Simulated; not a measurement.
# BrH₂InO₂: a few steps of dynamics

Aim: follow BrH₂InO₂ for 50 steps with a Nosé-Hoover thermostat (1000 K) and see how far bonds stretch and how energy moves between motion and potential.

The runs use an electronic-structure code, Gaussian basis; BLYP/def2-SVP with D4 dispersion.

2 further runs of the same task are left out: 2 for a known fault of the program. Runs told in other sessions of the task aren't counted.

## Step 1: The relaxed structure

The geometry comes from an earlier relaxation with PBE0-D4 in a triple-zeta def2 set; it is a stationary point. In takes the def2 core potential; no spin-orbit term is included.

SMILES `[OH][In]([OH])[Br]`, 6 atoms, charge 0, spin multiplicity 1.

Atoms are counted from 1 here; the program's logs count them from 0.

Bond lengths: O1–In2 1.974 Å, O1–H5 0.961 Å, In2–O3 1.974 Å, In2–Br4 2.428 Å, O3–H6 0.961 Å. Angles: In2–O1–H5 112.8°, O1–In2–O3 121.8°, O1–In2–Br4 119.1°, O3–In2–Br4 119.1°, In2–O3–H6 112.8°.

## Step 2: Dynamics

File in.yaml:

```yaml
crystal:
  periodic: [false, false, false]
  atoms:
    - {symbol: O, position_ang: [-1.068550, 1.306113, -0.506780]}
    - {symbol: In, position_ang: [-0.267668, -0.464965, -0.164058]}
    - {symbol: O, position_ang: [1.485561, -0.660731, 0.721059]}
    - {symbol: Br, position_ang: [-1.472485, -2.458034, -0.850356]}
    - {symbol: H, position_ang: [-0.513817, 2.030715, -0.206052]}
    - {symbol: H, position_ang: [1.878959, 0.182703, 0.959987]}
basis:
  gaussian: {orbitals: def2-SVP}
hamiltonian: {xc: {name: BLYP}, dispersion: d4}
md: {timestep: 1 fs, n_steps: 50, ensemble: nvt_nose_hoover, temperature: 1000, initial_velocities: maxwell_boltzmann, seed: 992}
```

Command:

```bash
$ dft run in.yaml --threads 4 --pin off --events-out ev --progress --plain --max-ram 10444MiB
```

Standard output:

```text
Functional definition: BLYP
  name "BLYP"
  cite "Becke, Phys. Rev. A 38, 3098 (1988) doi:10.1103/PhysRevA.38.3098"
  cite "Lee, Yang & Parr, Phys. Rev. B 37, 785 (1988) doi:10.1103/PhysRevB.37.785"
  parameter beta = 0.0042
  parameter a = 0.04918
  parameter b = 0.132
  parameter c = 0.2533
  parameter d = 0.349
  exchange = b88_x(beta = beta)
  correlation = lyp_c(a = a, b = b, c = c, d = d)
1063 factors; their error is unknown
mean field evaluation 1: about -79320.7723 eV, gradient 8.9e1 eV
mean field evaluation 2: about -79171.8333 eV, gradient 2.3e2 eV
mean field evaluation 4: about -79333.6569 eV, gradient 2.7e1 eV
mean field evaluation 8: about -79335.6438 eV, gradient 8.6e-2 eV
mean field evaluation 16: about -79335.5808 eV, gradient 1.1e-5 eV
mean field -79335.58078485 eV, -2915.5288182552 hartree, gradient 1.1e-5 eV, S^2 0.000000; 0 other end points of the search recorded, 0 dependent functions left out
the calculation of the forces begins
reference -79335.58112863 eV, -2915.5288308888 hartree; 37, 37 occupied and 59, 59 virtual orbitals, 1063 factors
md step     0: t =     0.00 fs  T =  1000.0 K  F+E_penalty+E_count = -79335.82670529 eV  E_kin = 0.517040 eV  conserved = -79335.30966529 eV  (27 SCF iters)
these checks for a lower state are left out or cut short: starts, cluster_reference, orbital_swaps, neighbouring_geometries, increment
1063 factors; their error is unknown
mean field -79335.52424309 eV, -2915.5267403840 hartree, gradient 1.6e-5 eV, S^2 0.000000; 0 other end points of the search recorded, 0 dependent functions left out
the calculation of the forces begins
reference -79335.52458617 eV, -2915.5267529917 hartree; 37, 37 occupied and 59, 59 virtual orbitals, 1063 factors
md step     1: t =     1.00 fs  T =   903.6 K  F+E_penalty+E_count = -79335.76974119 eV  E_kin = 0.467187 eV  conserved = -79335.30255521 eV  (30 SCF iters, 3 dispersion substeps)
these checks for a lower state are left out or cut short: starts, cluster_reference, orbital_swaps, neighbouring_geometries, increment
1063 factors; their error is unknown
mean field -79335.49696371 eV, -2915.5257378850 hartree, gradient 1.6e-5 eV, S^2 0.000000; 0 other end points of the search recorded, 0 dependent functions left out
the calculation of the forces begins
reference -79335.49730680 eV, -2915.5257504935 hartree; 37, 37 occupied and 59, 59 virtual orbitals, 1063 factors
md step     2: t =     2.00 fs  T =   856.2 K  F+E_penalty+E_count = -79335.74227451 eV  E_kin = 0.442684 eV  conserved = -79335.29960064 eV  (30 SCF iters, 3 dispersion substeps)
[... from here on, the SCF cycles and remarks between the steps are left out ...]
md step     3: t =     3.00 fs  T =   918.3 K  F+E_penalty+E_count = -79335.78353323 eV  E_kin = 0.474809 eV  conserved = -79335.30875557 eV  (30 SCF iters, 3 dispersion substeps)
md step     4: t =     4.00 fs  T =   906.6 K  F+E_penalty+E_count = -79335.77634965 eV  E_kin = 0.468766 eV  conserved = -79335.30764585 eV  (30 SCF iters, 3 dispersion substeps)
md step     5: t =     5.00 fs  T =   808.3 K  F+E_penalty+E_count = -79335.72019551 eV  E_kin = 0.417929 eV  conserved = -79335.30236676 eV  (29 SCF iters, 3 dispersion substeps)
md step     6: t =     6.00 fs  T =   746.1 K  F+E_penalty+E_count = -79335.68656180 eV  E_kin = 0.385788 eV  conserved = -79335.30092362 eV  (29 SCF iters, 3 dispersion substeps)
md step     7: t =     7.00 fs  T =   764.0 K  F+E_penalty+E_count = -79335.69771765 eV  E_kin = 0.395029 eV  conserved = -79335.30290497 eV  (30 SCF iters, 3 dispersion substeps)
md step     8: t =     8.00 fs  T =   802.6 K  F+E_penalty+E_count = -79335.72118722 eV  E_kin = 0.414961 eV  conserved = -79335.30653170 eV  (29 SCF iters, 3 dispersion substeps)
md step     9: t =     9.00 fs  T =   760.5 K  F+E_penalty+E_count = -79335.70125258 eV  E_kin = 0.393227 eV  conserved = -79335.30843596 eV  (29 SCF iters, 3 dispersion substeps)
md step    10: t =    10.00 fs  T =   631.1 K  F+E_penalty+E_count = -79335.62651127 eV  E_kin = 0.326307 eV  conserved = -79335.30072628 eV  (29 SCF iters, 3 dispersion substeps)
md step    11: t =    11.00 fs  T =   597.0 K  F+E_penalty+E_count = -79335.60751711 eV  E_kin = 0.308682 eV  conserved = -79335.29947758 eV  (30 SCF iters, 3 dispersion substeps)
md step    12: t =    12.00 fs  T =   678.5 K  F+E_penalty+E_count = -79335.65887686 eV  E_kin = 0.350787 eV  conserved = -79335.30888526 eV  (30 SCF iters, 3 dispersion substeps)
md step    13: t =    13.00 fs  T =   677.4 K  F+E_penalty+E_count = -79335.65630933 eV  E_kin = 0.350246 eV  conserved = -79335.30704309 eV  (30 SCF iters, 3 dispersion substeps)
md step    14: t =    14.00 fs  T =   598.2 K  F+E_penalty+E_count = -79335.60942688 eV  E_kin = 0.309285 eV  conserved = -79335.30131790 eV  (30 SCF iters, 3 dispersion substeps)
md step    15: t =    15.00 fs  T =   578.7 K  F+E_penalty+E_count = -79335.59771960 eV  E_kin = 0.299221 eV  conserved = -79335.29987950 eV  (30 SCF iters, 3 dispersion substeps)
md step    16: t =    16.00 fs  T =   663.6 K  F+E_penalty+E_count = -79335.64405260 eV  E_kin = 0.343105 eV  conserved = -79335.30257225 eV  (29 SCF iters, 3 dispersion substeps)
md step    17: t =    17.00 fs  T =   775.7 K  F+E_penalty+E_count = -79335.70602865 eV  E_kin = 0.401051 eV  conserved = -79335.30691006 eV  (29 SCF iters, 3 dispersion substeps)
md step    18: t =    18.00 fs  T =   794.9 K  F+E_penalty+E_count = -79335.71738856 eV  E_kin = 0.411020 eV  conserved = -79335.30865567 eV  (29 SCF iters, 3 dispersion substeps)
md step    19: t =    19.00 fs  T =   708.5 K  F+E_penalty+E_count = -79335.66507733 eV  E_kin = 0.366334 eV  conserved = -79335.30138770 eV  (29 SCF iters, 3 dispersion substeps)
md step    20: t =    20.00 fs  T =   690.6 K  F+E_penalty+E_count = -79335.65405355 eV  E_kin = 0.357089 eV  conserved = -79335.29996232 eV  (29 SCF iters, 3 dispersion substeps)
md step    21: t =    21.00 fs  T =   767.5 K  F+E_penalty+E_count = -79335.70254985 eV  E_kin = 0.396825 eV  conserved = -79335.30911396 eV  (30 SCF iters, 3 dispersion substeps)
md step    22: t =    22.00 fs  T =   751.3 K  F+E_penalty+E_count = -79335.69220924 eV  E_kin = 0.388450 eV  conserved = -79335.30757675 eV  (30 SCF iters, 3 dispersion substeps)
md step    23: t =    23.00 fs  T =   644.5 K  F+E_penalty+E_count = -79335.63062750 eV  E_kin = 0.333229 eV  conserved = -79335.30162862 eV  (30 SCF iters, 3 dispersion substeps)
md step    24: t =    24.00 fs  T =   590.0 K  F+E_penalty+E_count = -79335.60024672 eV  E_kin = 0.305037 eV  conserved = -79335.29982772 eV  (31 SCF iters, 3 dispersion substeps)
md step    25: t =    25.00 fs  T =   640.6 K  F+E_penalty+E_count = -79335.62860500 eV  E_kin = 0.331233 eV  conserved = -79335.30240410 eV  (29 SCF iters, 3 dispersion substeps)
md step    26: t =    26.00 fs  T =   723.1 K  F+E_penalty+E_count = -79335.67481140 eV  E_kin = 0.373856 eV  conserved = -79335.30647195 eV  (30 SCF iters, 3 dispersion substeps)
md step    27: t =    27.00 fs  T =   722.7 K  F+E_penalty+E_count = -79335.67571616 eV  E_kin = 0.373685 eV  conserved = -79335.30808404 eV  (30 SCF iters, 3 dispersion substeps)
md step    28: t =    28.00 fs  T =   623.5 K  F+E_penalty+E_count = -79335.61746352 eV  E_kin = 0.322363 eV  conserved = -79335.30167380 eV  (29 SCF iters, 3 dispersion substeps)
md step    29: t =    29.00 fs  T =   593.3 K  F+E_penalty+E_count = -79335.59800678 eV  E_kin = 0.306763 eV  conserved = -79335.29831218 eV  (29 SCF iters, 3 dispersion substeps)
md step    30: t =    30.00 fs  T =   694.8 K  F+E_penalty+E_count = -79335.65919011 eV  E_kin = 0.359226 eV  conserved = -79335.30758563 eV  (30 SCF iters, 3 dispersion substeps)
md step    31: t =    31.00 fs  T =   740.2 K  F+E_penalty+E_count = -79335.68233282 eV  E_kin = 0.382709 eV  conserved = -79335.30788487 eV  (30 SCF iters, 3 dispersion substeps)
md step    32: t =    32.00 fs  T =   689.3 K  F+E_penalty+E_count = -79335.64946862 eV  E_kin = 0.356391 eV  conserved = -79335.30199829 eV  (31 SCF iters, 3 dispersion substeps)
md step    33: t =    33.00 fs  T =   676.6 K  F+E_penalty+E_count = -79335.63978029 eV  E_kin = 0.349821 eV  conserved = -79335.29953383 eV  (29 SCF iters, 3 dispersion substeps)
md step    34: t =    34.00 fs  T =   773.2 K  F+E_penalty+E_count = -79335.69099496 eV  E_kin = 0.399795 eV  conserved = -79335.30149504 eV  (30 SCF iters, 3 dispersion substeps)
md step    35: t =    35.00 fs  T =   924.9 K  F+E_penalty+E_count = -79335.77239832 eV  E_kin = 0.478204 eV  conserved = -79335.30535489 eV  (30 SCF iters, 3 dispersion substeps)
md step    36: t =    36.00 fs  T =  1018.1 K  F+E_penalty+E_count = -79335.82251213 eV  E_kin = 0.526403 eV  conserved = -79335.30827140 eV  (29 SCF iters, 3 dispersion substeps)
md step    37: t =    37.00 fs  T =   995.1 K  F+E_penalty+E_count = -79335.80546180 eV  E_kin = 0.514518 eV  conserved = -79335.30414749 eV  (29 SCF iters, 3 dispersion substeps)
md step    38: t =    38.00 fs  T =   981.8 K  F+E_penalty+E_count = -79335.79187202 eV  E_kin = 0.507635 eV  conserved = -79335.29846774 eV  (30 SCF iters, 3 dispersion substeps)
md step    39: t =    39.00 fs  T =  1086.8 K  F+E_penalty+E_count = -79335.85356853 eV  E_kin = 0.561921 eV  conserved = -79335.30695696 eV  (30 SCF iters, 3 dispersion substeps)
md step    40: t =    40.00 fs  T =  1147.3 K  F+E_penalty+E_count = -79335.88617489 eV  E_kin = 0.593207 eV  conserved = -79335.30943822 eV  (30 SCF iters, 3 dispersion substeps)
md step    41: t =    41.00 fs  T =  1081.3 K  F+E_penalty+E_count = -79335.84510490 eV  E_kin = 0.559088 eV  conserved = -79335.30363409 eV  (30 SCF iters, 5 dispersion substeps)
md step    42: t =    42.00 fs  T =  1014.7 K  F+E_penalty+E_count = -79335.80616907 eV  E_kin = 0.524621 eV  conserved = -79335.30023961 eV  (29 SCF iters, 5 dispersion substeps)
md step    43: t =    43.00 fs  T =  1041.2 K  F+E_penalty+E_count = -79335.82022838 eV  E_kin = 0.538353 eV  conserved = -79335.30162225 eV  (30 SCF iters, 5 dispersion substeps)
md step    44: t =    44.00 fs  T =  1121.9 K  F+E_penalty+E_count = -79335.86492283 eV  E_kin = 0.580070 eV  conserved = -79335.30570955 eV  (29 SCF iters, 5 dispersion substeps)
md step    45: t =    45.00 fs  T =  1137.0 K  F+E_penalty+E_count = -79335.87498169 eV  E_kin = 0.587883 eV  conserved = -79335.30910671 eV  (30 SCF iters, 5 dispersion substeps)
md step    46: t =    46.00 fs  T =  1014.4 K  F+E_penalty+E_count = -79335.80624772 eV  E_kin = 0.524460 eV  conserved = -79335.30488360 eV  (29 SCF iters, 5 dispersion substeps)
md step    47: t =    47.00 fs  T =   889.5 K  F+E_penalty+E_count = -79335.73287037 eV  E_kin = 0.459900 eV  conserved = -79335.29703247 eV  (28 SCF iters, 5 dispersion substeps)
md step    48: t =    48.00 fs  T =   919.0 K  F+E_penalty+E_count = -79335.75558276 eV  E_kin = 0.475177 eV  conserved = -79335.30539774 eV  (30 SCF iters, 5 dispersion substeps)
md step    49: t =    49.00 fs  T =   944.6 K  F+E_penalty+E_count = -79335.77200355 eV  E_kin = 0.488411 eV  conserved = -79335.30955654 eV  (29 SCF iters, 5 dispersion substeps)
these checks for a lower state are left out or cut short: starts, cluster_reference, orbital_swaps, neighbouring_geometries, increment
1063 factors; their error is unknown
mean field -79335.47721545 eV, -2915.5250121498 hartree, gradient 1.5e-5 eV, S^2 0.000000; 0 other end points of the search recorded, 0 dependent functions left out
the calculation of the forces begins
reference -79335.47756296 eV, -2915.5250249207 hartree; 37, 37 occupied and 59, 59 virtual orbitals, 1063 factors
1063 factors; their error is unknown
mean field evaluation 416: about -79335.5391 eV, gradient 5.1e-2 eV
mean field -79335.47721545 eV, -2915.5250121498 hartree, gradient 1.4e-5 eV, S^2 0.000000; 1 other end points of the search recorded, 0 dependent functions left out
the calculation of the forces begins
reference -79335.47756296 eV, -2915.5250249207 hartree; 37, 37 occupied and 59, 59 virtual orbitals, 1063 factors
md step    50: t =    50.00 fs  T =   846.7 K  F+E_penalty+E_count = -79335.71428989 eV  E_kin = 0.437781 eV  conserved = -79335.30341748 eV  (28 SCF iters, 5 dispersion substeps)
Total energy: -79335.71463740 eV, -2915.5337372458 hartree
Atom 0 at    -0.945886     1.350026    -0.707247 Å, force     0.589228     1.450079     0.138862 eV/Å
Atom 1 at    -0.280630    -0.436779    -0.070284 Å, force    -1.425933     0.189569    -1.051809 eV/Å
Atom 2 at     1.586660    -0.480240     0.557457 Å, force     0.797928    -2.286037     0.856772 eV/Å
Atom 3 at    -1.497850    -2.523262    -0.905353 Å, force     0.145413     0.313680     0.264617 eV/Å
Atom 4 at    -0.285862     2.104956    -0.524965 Å, force    -0.923945    -1.333411    -0.153085 eV/Å
Atom 5 at     1.586637    -1.493232     0.735478 Å, force     0.817309     1.666121    -0.055356 eV/Å
Dipole moment:     0.204828     0.007967     0.303114 e Å
```

It took 16 s on 4 threads of AMD EPYC 9R45, shared host.

## Step 3: Frames and traces

Every 4 steps, with energies from the start:

| time (fs) | T (K) | potential (meV) | conserved (meV) | In2–O3 (Å) |
| --- | --- | --- | --- | --- |
| 0.0 | 1000 | 0.0 | 0.00 | 1.974 |
| 4.0 | 907 | 50.4 | 2.02 | 2.015 |
| 8.0 | 803 | 105.5 | 3.13 | 2.062 |
| 12.0 | 678 | 167.8 | 0.78 | 2.102 |
| 16.0 | 664 | 182.7 | 7.09 | 2.130 |
| 20.0 | 691 | 172.7 | 9.70 | 2.142 |
| 24.0 | 590 | 226.5 | 9.84 | 2.141 |
| 28.0 | 623 | 209.2 | 7.99 | 2.130 |
| 32.0 | 689 | 177.2 | 7.67 | 2.106 |
| 36.0 | 1018 | 4.2 | 1.39 | 2.079 |
| 40.0 | 1147 | -59.5 | 0.23 | 2.044 |
| 44.0 | 1122 | -38.2 | 3.95 | 2.011 |
| 48.0 | 919 | 71.1 | 4.27 | 1.982 |

Positions (Å) and forces (eV/Å) at 50.0 fs:

```xyz
6

O    -0.946    1.350   -0.707    0.589    1.450    0.139
In   -0.281   -0.437   -0.070   -1.426    0.190   -1.052
O     1.587   -0.480    0.557    0.798   -2.286    0.857
Br   -1.498   -2.523   -0.905    0.145    0.314    0.265
H    -0.286    2.105   -0.525   -0.924   -1.333   -0.153
H     1.587   -1.493    0.735    0.817    1.666   -0.055
```

## Step 4: Summary of results

| quantity | value |
| --- | --- |
| length | 50 steps of 1.0 fs |
| temperature, first and last frame | 1000, 847 K |
| temperature, second half | mean 886 K, from 593 to 1147 K |
| swing of the potential | 288 meV |
| largest change of the conserved energy | 12.63 meV |
| range of In2–O3 | 1.970 to 2.143 Å |

The temperature starts at 1000 K and ranges from 579 to 1147 K; in so small a system it swings widely. The conserved energy moves by 12.63 meV, 4.4 % of the potential's swing. In2–O3 swings most, by 0.17 Å; no bond breaks. A run of 50 fs gives no averages.
